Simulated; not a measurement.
# HBr (Cmc2_1): band gap under exact exchange, by script

How does exact exchange change the gap of HBr (Cmc2_1)? A script is to give the band gap under exact exchange; the system is HBr (Cmc2_1).

All numbers are computed with the Python package of the program. The levels of theory stand in the script.

## 1. The system

It takes space group Cmc2_1 (No. 36, orthorhombic). Conventional cell: a = 6.120 Å, b = 5.440 Å, c = 5.614 Å, α = 90.00°, β = 90.00°, γ = 90.00°. Around H (site symmetry m) lie 1 Br at 1.38 Å. Br (site symmetry m) has 1 H at 1.38 Å as nearest neighbours.

The script reads hbr.cif:

```cif
data_HBr
_cell_length_a 4.094142
_cell_length_b 4.094142
_cell_length_c 5.614000
_cell_angle_alpha 90.00000
_cell_angle_beta 90.00000
_cell_angle_gamma 83.26708
_symmetry_space_group_name_H-M 'P 1'
_symmetry_Int_Tables_number 1
loop_
_symmetry_equiv_pos_as_xyz
'x, y, z'
loop_
_atom_site_label
_atom_site_type_symbol
_atom_site_fract_x
_atom_site_fract_y
_atom_site_fract_z
H1 H    0.925000    0.075000    0.179000
H2 H    0.075000    0.925000    0.679000
Br3 Br    0.750000    0.250000    0.000000
Br4 Br    0.250000    0.750000    0.500000
```

## 2. Script

The input, hbr.py:

```python
import warnings

import dft as az
from ase.io import read
import numpy as np

KGRID = (3, 3, 2)
FILLING = "fixed"


def count_gap(report):
    # lowest empty less highest filled band, counting bands; zero where they overlap
    return max(report.get("gap_by_band_count_ev") or 0.0, 0.0)


def main() -> None:
    warnings.simplefilter("ignore", az.DeckWarning)

    atoms = read("hbr.cif")
    structure = az.Crystal.from_ase(atoms)

    setup = (
        structure.calculation()
        .kpoints(*KGRID)
        .occupations(FILLING)
        .band_table()
    )
    rows = []
    for value in ["pbesol", "pbe0", "r2scanh"]:
        report = setup.functional(value).run().report
        width = report["fermi_energy_ev"] - min(e for e in report["eigenvalues_ev"][0] if e > report["fermi_energy_ev"] - 10)
        rows.append((value, count_gap(report), width, report.get("hybrid", {}).get("n_outer", 0), report["n_iterations"]))
    print("    functional  gap by band count eV  E_F less lowest level within 10 eV (first k)  exchange loops      iterations")
    for row in rows:
        print(f"{str(row[0]):>14s}  {row[1]:20.3f}  {row[2]:44.3f}  {row[3]:14d}  {row[4]:14d}")


if __name__ == "__main__":
    main()
```

## 3. The input behind the calls

The engine receives this input (first run):

```yaml
crystal:
  lattice:
    - [4.094142, 0.0, 0.0]
    - [0.4800027610138703, 4.065906549046972, 0.0]
    - [0.0, 0.0, 5.614]
  atoms:
    - { symbol: H, position: [0.925, 0.075, 0.17899999999999996] }
    - { symbol: H, position: [0.075, 0.925, 0.6789999999999999] }
    - { symbol: Br, position: [0.75, 0.25, 0.0] }
    - { symbol: Br, position: [0.25, 0.75, 0.49999999999999994] }
kpoints:
  mp_grid:
    grid: [3, 3, 2]
hamiltonian:
  xc: pbesol
scf:
  occupations:
    method: fixed
output:
  eigenvalues: true
```

## 4. Launch

Command:

```
$ python hbr.py
```

Log:

```text
    functional  gap by band count eV  E_F less lowest level within 10 eV (first k)  exchange loops      iterations
        pbesol                 4.620                                         4.884               0               6
          pbe0                 6.806                                         5.131               2              10
       r2scanh                 6.096                                         5.093               2              10
```

It took 25 s on 1 thread of Arm Neoverse V2, shared host; peak memory 0.76 GiB.

## 5. Inputs of later runs

The engine's inputs for the other runs:

Run 2, against run 1:

```diff
@@ -15 +15 @@
-  xc: pbesol
+  xc: pbe0
```

Run 3, against run 1:

```diff
@@ -15 +15 @@
-  xc: pbesol
+  xc: r2scanh
```

## 6. The runs side by side

The 3 runs, in the order started:

```tsv
run	functional	energy (eV/atom)	gap on the mesh (eV)	SCF cycles	CPU time (s)
1	pbesol	-1376.2591	4.62	6	0.71
2	pbe0	-1400.6549	6.81	10	8
3	r2scanh	-1404.5443	6.10	10	14
```

Totals hang on functional and potentials, so only runs at one level compare.

## 7. Summary of results

```
       quantity                            value
  runs compared                                3
gap on the mesh  4.62 (pbesol) to 6.81 eV (pbe0)
```

What this shows: PBEsol gives 4.62 eV, PBE0 gives 6.81 eV and r2SCANh gives 6.10 eV. The widest is 2.19 eV above the narrowest. What to keep in mind:
- Along an axis with an odd division the mesh misses the point at one half; a gap read on a finite mesh is an upper bound on this functional's gap.
- Under fixed occupations the level called the Fermi level is the highest filled one on the SCF mesh; off the mesh a filled band can lie a little above it.
- The k-point mesh is coarse, and energy and stress weren't tested for convergence.
- Levels are Kohn-Sham eigenvalues on this mesh.
- Gaps are read on a coarse mesh, so the true band edges can lie between its points.
